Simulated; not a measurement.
# Y on an Al site in TiAl3

A defect calculation: Y on an Al site in TiAl3, supercell of 20 sites.

Method: DFT PBE, scalar-relativistic, plane waves, PAW.

### 1 The starting structure

It takes space group I4/mmm (No. 139, tetragonal). Conventional cell: a = 3.845 Å, b = 3.845 Å, c = 8.623 Å, α = 90.00°, β = 90.00°, γ = 90.00°. Around Ti (site symmetry 4/mmm) lie 12 Al at 2.72 to 2.89 Å. Around Al (site symmetry 4/mmm) lie 4 Ti at 2.72 Å and 8 Al at 2.89 Å. Al (site symmetry -4m2) is surrounded by 8 Al at 2.72 to 2.89 Å and 4 Ti at 2.89 Å.

Structure file:

```
CELL_PARAMETERS angstrom
-1.92267 1.92267 4.31140
1.92267 -1.92267 4.31140
1.92267 1.92267 -4.31140
ATOMIC_POSITIONS crystal
Ti 0.00000 0.00000 0.00000
Al 0.50000 0.50000 0.00000
Al 0.75000 0.25000 0.50000
Al 0.25000 0.75000 0.50000
```

It goes back to an entry of the Materials Project, which need not be the stable form.

It is the result of an earlier relaxation at this level (volume 15.94 Å³/atom; gap on the mesh: none (metal)).

### 2 The perfect supercell

The input, input.yaml:

```yaml
crystal:
  lattice:
    - [-1.9226734291, -5.7680202874, 4.3114047973]
    - [-5.7680202874, 1.9226734291, -4.3114047973]
    - [5.7680202874, -1.9226734291, -4.3114047973]
  atoms:
    - { symbol: Ti, position: [0.4, 0.8, 0.6] }
    - { symbol: Ti, position: [0.0, 0.0, 0.0] }
    - { symbol: Ti, position: [0.2, 0.4, 0.8] }
    - { symbol: Ti, position: [0.8, 0.6, 0.2] }
    - { symbol: Ti, position: [0.6, 0.2, 0.4] }
    - { symbol: Al, position: [0.4, 0.3, 0.1] }
    - { symbol: Al, position: [1.0, 0.5, 0.5] }
    - { symbol: Al, position: [0.2, 0.9, 0.3] }
    - { symbol: Al, position: [0.8, 0.1, 0.7] }
    - { symbol: Al, position: [0.6, 0.7, 0.9] }
    - { symbol: Al, position: [0.5, 0.25, 0.75] }
    - { symbol: Al, position: [0.1, 0.45, 0.15] }
    - { symbol: Al, position: [0.3, 0.85, 0.95] }
    - { symbol: Al, position: [0.9, 0.05, 0.35] }
    - { symbol: Al, position: [0.7, 0.65, 0.55] }
    - { symbol: Al, position: [0.7, 0.15, 0.05] }
    - { symbol: Al, position: [0.3, 0.35, 0.45] }
    - { symbol: Al, position: [0.5, 0.75, 0.25] }
    - { symbol: Al, position: [0.1, 0.95, 0.65] }
    - { symbol: Al, position: [0.9, 0.55, 0.85] }
basis:
  ecutwfc: 420
  xc_grid: 2
kpoints:
  mp_grid: { grid: [5, 5, 5], shift: [0.0, 0.0, 0.0] }
hamiltonian:
  xc: pbe
scf:
  occupations: { method: gaussian, width: 0.1 }
output:
  forces: true
  stress: true
  eigenvalues: true
```

Command:

```sh
dft run input.yaml --threads 4 --pin off --max-ram 10240MiB --backend cpu --events-out ev --progress --plain --runs-dir out
```

What it wrote, shortened:

```text
Warning: RAYON_NUM_THREADS=4 ignored (pool sized by the plan → 4); use --threads N
[...]
Pseudopotentials: kind: paw
Pseudopotential: Ti, paw, valence charge 12, recommended cutoff 420 eV (normal), Ti.paw
Pseudopotential: Al, paw, valence charge 3, recommended cutoff 420 eV (normal), Al.paw
Functional definition: PBE
[...]
Crystal: 20 atoms, lattice volume = 318.757 Å³
Basis set: ecut = 420 eV, 6339 PW (Γ), exchange–correlation on 100×100×100 points (8 copies of the dense FFT grid, shifted against one another)
Bands: 73, of which v1, the nominal top of the filled ones, is band 53 counted from 1 (52 counted from 0)
Symmetry: 40 space group operations
Space group: I4/mmm (ITA 139), of the structure as read, at distance tolerance 6.8e-5 Å
k-points: 21 of 125
[...]
SCF iter   1: F=—  HF=-20568.829243 eV  |F-HF|=—  |Δ(HF+E_count)|=         —  Δρ=3.11e-3  dr2=4.38e-2  ethr=1.77e-3  ⟨swp⟩=7.8  Hψ=7481  notcnv=0
[...]
SCF iter   7: F=-20568.824381 eV  HF=-20568.824381 eV  |F-HF|=2.83e-9  |Δ(HF+E_count)|=   2.67e-8  Δρ=8.86e-7  dr2=4.25e-9  ethr=9.52e-11  ⟨swp⟩=10.6  Hψ=6291  notcnv=0
[...]
SCF converged after 7 iterations
Free energy (F): -20568.824381 eV
[...]
E sigma→0 (E₀):  -20568.798724 eV
Entropy (-TS):   -0.051312 eV (-2.566 meV/atom)
Fermi energy:    9.494915 eV
[...]
--- Forces (eV/Å), atoms counted from 1 ---
  atom   1  Ti     0.00000000    -0.00000000    -0.00000000
  atom   2  Ti     0.00000000     0.00000000     0.00000000
  atom   3  Ti    -0.00000000     0.00000000     0.00000000
  atom   4  Ti     0.00000000    -0.00000000    -0.00000000
  atom   5  Ti    -0.00000000     0.00000000     0.00000000
  atom   6  Al     0.00000000     0.00000000     0.00000000
  atom   7  Al    -0.00000000     0.00000000     0.00000000
  atom   8  Al     0.00000000    -0.00000000     0.00000000
[...]
--- Stress (GPa, compression-positive) ---
        0.030462       0.000000      -0.000000
       -0.000000       0.030462       0.000000
       -0.000000       0.000000      -0.096110
  P = ⅓ Tr σ = -0.0117 GPa (-0.117 kbar)
--- Band table (eV; the first three rows and the last of 21) ---
[...]
```

It took 9.4 s on 4 threads of Arm Neoverse V1, shared host; peak memory 1.1 GiB.

The supercell's rows, in vectors of the relaxed cell: -1 0 -2; 0 -2 -1; -1 1 1.

### 3 Setting up the defect

The atom at (0.400, 0.300, 0.100) of the supercell is replaced. The other atoms start on their ideal sites. Its neighbours are 4 Ti at 2.72 Å.

### 4 Relaxation at the host's cell

Edit input.yaml of step 2 so:

```diff
@@ -11,3 +11,3 @@
     - { symbol: Ti, position: [0.6, 0.2, 0.4] }
-    - { symbol: Al, position: [0.4, 0.3, 0.1] }
+    - { symbol: "Y", position: [0.4, 0.3, 0.1] }
     - { symbol: Al, position: [1.0, 0.5, 0.5] }
@@ -37,3 +37,11 @@
   forces: true
-  stress: true
+  stress: false
   eigenvalues: true
+  write_density: true
+  write_potential: true
+  elf: true
+  volumetric_format: npy
+relax:
+  adjacent_minimum: "off"
+  f_tol: 0.025
+  max_steps: 45
```

Command:

```sh
dft run input.yaml --threads 4 --pin off --max-ram 10240MiB --backend cpu --events-out ev --progress --plain --runs-dir out
```

What it wrote, shortened:

```text
Warning: RAYON_NUM_THREADS=4 ignored (pool sized by the plan → 4); use --threads N
[...]
[... 2 set-up lines as earlier in the session ...]
Pseudopotential: Y, paw, valence charge 11, recommended cutoff 420 eV (normal), Y.paw
[... 2 set-up lines as earlier in the session ...]
[...]
Crystal: 20 atoms, lattice volume = 318.757 Å³
Basis set: ecut = 420 eV, 6339 PW (Γ), exchange–correlation on 100×100×100 points (8 copies of the dense FFT grid, shifted against one another)
Bands: 77, of which v1, the nominal top of the filled ones, is band 57 counted from 1 (56 counted from 0)
Symmetry: 8 space group operations
Space group: I4/m (ITA 87), of the structure as read, at distance tolerance 6.8e-5 Å
k-points: 21 of 125
[...]
SCF iter   1: F=—  HF=-23877.916190 eV  |F-HF|=—  |Δ(HF+E_count)|=         —  Δρ=3.56e-3  dr2=5.92e-2  ethr=1.77e-3  ⟨swp⟩=6.9  Hψ=7591  notcnv=0
[...]
relax step   1: F+E_penalty+E_count = -23877.91186882 eV  Δ(F+E_penalty+E_count) = +0.000e0 eV  max|allowed force component| = 1.219e0 eV/Å  Δτ_max = 0.0000 Å  (6 SCF iters, dr2 threshold 1.56e-5 eV, accepted)
[...]
relax step   3: F+E_penalty+E_count = -23878.59915404 eV  Δ(F+E_penalty+E_count) = -5.666e-2 eV  max|allowed force component| = 1.185e-1 eV/Å  Δτ_max = 0.0244 Å  (6 SCF iters, dr2 threshold 1.06e-5 eV, accepted)
[...]
relax step   4: F+E_penalty+E_count = -23878.60368221 eV  Δ(F+E_penalty+E_count) = -4.528e-3 eV  max|allowed force component| = 8.563e-3 eV/Å  Δτ_max = 0.0143 Å  (6 SCF iters, dr2 threshold 1.16e-6 eV, accepted)
[...]
SCF iter   4: F=-23878.603682 eV  HF=-23878.603682 eV  |F-HF|=1.46e-11  |Δ(HF+E_count)|=  7.28e-11  Δρ=9.68e-8  dr2=3.54e-11  ethr=1.00e-12  ⟨swp⟩=1.0  Hψ=1407  notcnv=0
[...]
```

### 5 More of the same log: Y on a Al site (b), charge +0, atoms relaxed at the host's cell

Output, continued, shortened:

```text
SCF iter   5: F=-23878.603682 eV  HF=-23878.603682 eV  |F-HF|=1.09e-11  |Δ(HF+E_count)|=  3.64e-12  Δρ=1.70e-8  dr2=6.54e-13  ethr=1.00e-12  ⟨swp⟩=1.0  Hψ=1375  notcnv=0
SCF iter   6: F=-23878.603682 eV  HF=-23878.603682 eV  |F-HF|=0.00e0  |Δ(HF+E_count)|=  3.64e-12  Δρ=7.34e-9  dr2=1.68e-13  ethr=1.00e-12  ⟨swp⟩=3.0  Hψ=4871  notcnv=0
[...]
relax step   5: F+E_penalty+E_count = -23878.60368222 eV  Δ(F+E_penalty+E_count) = -2.583e-10 eV  max|allowed force component| = 8.562e-3 eV/Å  Δτ_max = 0.0000 Å  (6 SCF iters, accepted)
SCF converged after 6 iterations
Free energy (F): -23878.603682 eV
[...]
E sigma→0 (E₀):  -23878.577407 eV
Entropy (-TS):   -0.052551 eV (-2.628 meV/atom)
Fermi energy:    10.180054 eV
[...]
--- Forces (eV/Å), atoms counted from 1 ---
  atom   1  Ti     0.00000000    -0.00000000     0.00000000
  atom   2  Ti     0.00670564     0.00856218    -0.00000000
[...]
    - { symbol: Al, position: [0.5901441164885607, 0.6901653130455137, 0.8999788034430473] }
    - { symbol: Al, position: [0.5039725323869941, 0.24985680237011115, 0.7459585116746581] }
    - { symbol: Al, position: [0.09610170930454705, 0.45411573001688305, 0.1501431976298889] }
    - { symbol: Al, position: [0.2960274676130059, 0.841985979287664, 0.945884269983117] }
    - { symbol: Al, position: [0.9, 0.04999999999999993, 0.34999999999999987] }
    - { symbol: Al, position: [0.7038982906954528, 0.6540414883253419, 0.5580140207123361] }
    - { symbol: Al, position: [0.7038982906954528, 0.145884269983117, 0.049856802370111086] }
    - { symbol: Al, position: [0.29602746761300586, 0.3501431976298889, 0.45404148832534197] }
    - { symbol: Al, position: [0.5039725323869941, 0.758014020712336, 0.25411573001688303] }
    - { symbol: Al, position: [0.096101709304547, 0.9459585116746582, 0.6419859792876641] }
    - { symbol: Al, position: [0.9000000000000001, 0.5500000000000003, 0.8500000000000001] }
```

Wall time 60 s (4 threads of Arm Neoverse V1, shared host); peak memory 1.2 GiB.

The steps of the relaxation:

| step | energy from step 1 (eV/cell) | largest force component (eV/Å) |
| --- | --- | --- |
| 1 | 0.0000 | 1.2188 |
| 2 | -0.6306 | 0.4119 |
| 3 | -0.6873 | 0.1185 |
| 4 | -0.6918 | 0.0086 |
| 5 | -0.6918 | 0.0086 |

Step 1 is the start. Step 5 solves the same geometry again.

The largest move, 0.17 Å, is shared by several atoms, Ti3 among them.

The maps below use the cell's axes, with the origin moved to put the defect at the centre.

Density in a lattice plane of the grid's cell (edges 7.45 and 7.45 Å, at 0.505 of the third edge), which holds Ti and Y.

Ten even steps from ' ' (0.13 e/Å³) to '@' (10.03 e/Å³):
```
%%++..                                      ::**
::..                                          ::
                                                
                                                
                                                
                                                
                                                
                        ......                  
                      ::----::..                
                    ..------::..                
                    ::------..                  
                    ........                    
                                                
                                                
                                                
                                                
                                                
  ....                                          
****--                                        ::
@@@@==                                      ..**
```
Columns run along the first of these edges and rows up along the second, over one cell in 24 and 20 even steps from the bottom left corner. Atoms in the plane (fractional): Ti at (0.01, 0.99), Y at (0.51, 0.49).

ELF in the same plane.

Ten even steps from ' ' (0.02) to '@' (0.85):
```
--**++..::++##%%%%######%%**==::--**##++::::**++
**==....==##%%%%##########==::..--**##++::..==**
....::++########******####++====**##**++::......
--++**######**++====++############**++++==------
####%%%%##**++------==**##****++++====++++******
##%%%%####++--::::::====--::::....::==++######**
++######**==--::::::::..::--::..  ..==**##**----
++######**++====--....++%%@@@@**....==##**--..::
############**++::..**@@@@@@@@%%--..++##**==--==
%%%%######%%##==..==@@%%==**@@%%::::**%%##**####
##**==--++####--..++@@@@%%@@@@==..--**##########
##--..::++##**::..==%%@@@@%%==..::====++++**####
**--::==**##++::  ..--==--::..::::::::--++**####
##****####**++--........::--==--::::::==++##%%%%
####******++++======++++****++--::::--++**##%%%%
++==========++****##########**======++**######**
........::--++####**++++**##********######**==::
==++==....--**##**--..--**##########%%##**--....
**++##==..--**##++::::++##########%%%%##==..::**
  ::##==..==**##**++**##%%%%##****####**::..**++
```
Columns run along the first of these edges and rows up along the second, over one cell in 24 and 20 even steps from the bottom left corner. Atoms in the plane (fractional): Ti at (0.01, 0.99), Y at (0.51, 0.49).

Both are smooth fields of the valence electrons: close to the nuclei they are not physical.

The highest ELF values outside the cores: 0.74 beside Al, off the lines to its neighbours, 1.2 Å from Al; 0.73 on the Al–Al line, 1.2 Å from Al.

### 6 Changing settings: symmetry.detect false

The input, input.yaml:

```yaml
crystal:
  lattice:
    - [-1.9226734291, -5.7680202874, 4.3114047973]
    - [-5.7680202874, 1.9226734291, -4.3114047973]
    - [5.7680202874, -1.9226734291, -4.3114047973]
  atoms:
    - { symbol: Ti, position: [0.4, 0.8, 0.6] }
    - { symbol: Ti, position: [-0.0240445731, -0.0193469963, -0.0046975768] }
    - { symbol: Ti, position: [0.1853505805, 0.4046975768, 0.7806530037] }
    - { symbol: Ti, position: [0.8240445731, 0.6193469963, 0.2046975768] }
    - { symbol: Ti, position: [0.6146494195, 0.1953024232, 0.4193469963] }
    - { symbol: "Y", position: [0.4, 0.3, 0.1] }
    - { symbol: Al, position: [0.9901865096, 0.5000211966, 0.490165313] }
    - { symbol: Al, position: [0.2098558835, 0.909834687, 0.3000211966] }
    - { symbol: Al, position: [0.8098134904, 0.0999788034, 0.709834687] }
    - { symbol: Al, position: [0.5901441165, 0.690165313, 0.8999788034] }
    - { symbol: Al, position: [0.5039725324, 0.2498568024, 0.7459585117] }
    - { symbol: Al, position: [0.0961017093, 0.45411573, 0.1501431976] }
    - { symbol: Al, position: [0.2960274676, 0.8419859793, 0.94588427] }
    - { symbol: Al, position: [0.9, 0.05, 0.35] }
    - { symbol: Al, position: [0.7038982907, 0.6540414883, 0.5580140207] }
    - { symbol: Al, position: [0.7038982907, 0.14588427, 0.0498568024] }
    - { symbol: Al, position: [0.2960274676, 0.3501431976, 0.4540414883] }
    - { symbol: Al, position: [0.5039725324, 0.7580140207, 0.25411573] }
    - { symbol: Al, position: [0.0961017093, 0.9459585117, 0.6419859793] }
    - { symbol: Al, position: [0.9, 0.55, 0.85] }
  symmetry: { detect: false }
basis:
  ecutwfc: 420
  xc_grid: 2
kpoints:
  mp_grid: { grid: [5, 5, 5], shift: [0.0, 0.0, 0.0] }
hamiltonian:
  xc: pbe
scf:
  occupations: { method: gaussian, width: 0.1 }
output:
  forces: true
  eigenvalues: true
```

Command:

```sh
dft run input.yaml --threads 4 --pin off --max-ram 10240MiB --backend cpu --events-out ev --progress --plain --runs-dir out
```

What it wrote, shortened:

```text
Warning: RAYON_NUM_THREADS=4 ignored (pool sized by the plan → 4); use --threads N
[...]
[... 5 set-up lines as earlier in the session ...]
[...]
Crystal: 20 atoms, lattice volume = 318.757 Å³
Basis set: ecut = 420 eV, 6339 PW (Γ), exchange–correlation on 100×100×100 points (8 copies of the dense FFT grid, shifted against one another)
Bands: 77, of which v1, the nominal top of the filled ones, is band 57 counted from 1 (56 counted from 0)
Symmetry: 1 space group operations
k-points: 63 of 125 (time reversal used)
[...]
SCF iter   1: F=—  HF=-23878.604756 eV  |F-HF|=—  |Δ(HF+E_count)|=         —  Δρ=3.42e-3  dr2=3.62e-2  ethr=1.77e-3  ⟨swp⟩=6.8  Hψ=22681  notcnv=0
[...]
SCF iter   7: F=-23878.603682 eV  HF=-23878.603682 eV  |F-HF|=3.97e-9  |Δ(HF+E_count)|=   1.73e-8  Δρ=1.21e-6  dr2=6.48e-9  ethr=8.85e-11  ⟨swp⟩=10.2  Hψ=19278  notcnv=0
[...]
SCF converged after 7 iterations
Free energy (F): -23878.603682 eV
[...]
E sigma→0 (E₀):  -23878.577407 eV
Entropy (-TS):   -0.052551 eV (-2.628 meV/atom)
Fermi energy:    10.180050 eV
[...]
--- Forces (eV/Å), atoms counted from 1 ---
  atom   1  Ti    -0.00000010     0.00000009    -0.00000003
  atom   2  Ti     0.00671406     0.00856076    -0.00000008
  atom   3  Ti    -0.00856082     0.00671431    -0.00000008
  atom   4  Ti    -0.00671412    -0.00856095    -0.00000003
  atom   5  Ti     0.00856091    -0.00671425    -0.00000001
  atom   6  Y     -0.00000069     0.00000035     0.00000004
  atom   7  Al    -0.00098722     0.00575464    -0.00000002
  atom   8  Al    -0.00575427    -0.00098635    -0.00000000
[...]
--- Band table (eV; the first three rows and the last of 63) ---
[...]
```

Run time: 46 s. Hardware: 4 threads of Arm Neoverse V1, shared host; peak memory 1.5 GiB.

| run | ending | energy change | gap (eV) | force (eV/Å) | cycles | time |
| --- | --- | --- | --- | --- | --- | --- |
| step 4 | converged | 0 | 0.00 | 0.01 | - | 60 s |
| variant | converged | 0.0 meV/atom | 0.00 | 0.01 | 7 | 46 s |

Same state: the changed use of symmetry leaves the energy within 0.5 meV/atom.

### 7 Formation energy and levels

| charge | E(defect cell) - E(host) (eV) | formation energy (eV) | moment over the host's (μB) | largest move (Å) | neighbours |
| --- | --- | --- | --- | --- | --- |
| 0 | -3309.779 | 1.39 | 0.00 | 0.17 | 4 Ti at 2.89 Å, 8 Al at 2.94 Å |

Atoms are taken from and returned to the elements' standard states: Al -537.504 eV, Y -3848.669 eV an atom at this level.

### 8 Outcome

| quantity | value |
| --- | --- |
| formation energy, neutral | 1.39 eV |
| nearest atoms after relaxation, one image of each, neutral | 4 Ti at 2.89 Å, 8 Al at 2.94 Å |
| step 6, run with symmetry.detect false (against step 4) | 0.0 meV/atom |

Forming the neutral defect takes 1.39 eV with the elements as reservoirs. Spin polarisation was off in the neutral run, so a moment could not show there. With 20 host sites the defect feels its images, so energies are good to tenths of an eV at best. A distortion of lower symmetry was not tried.
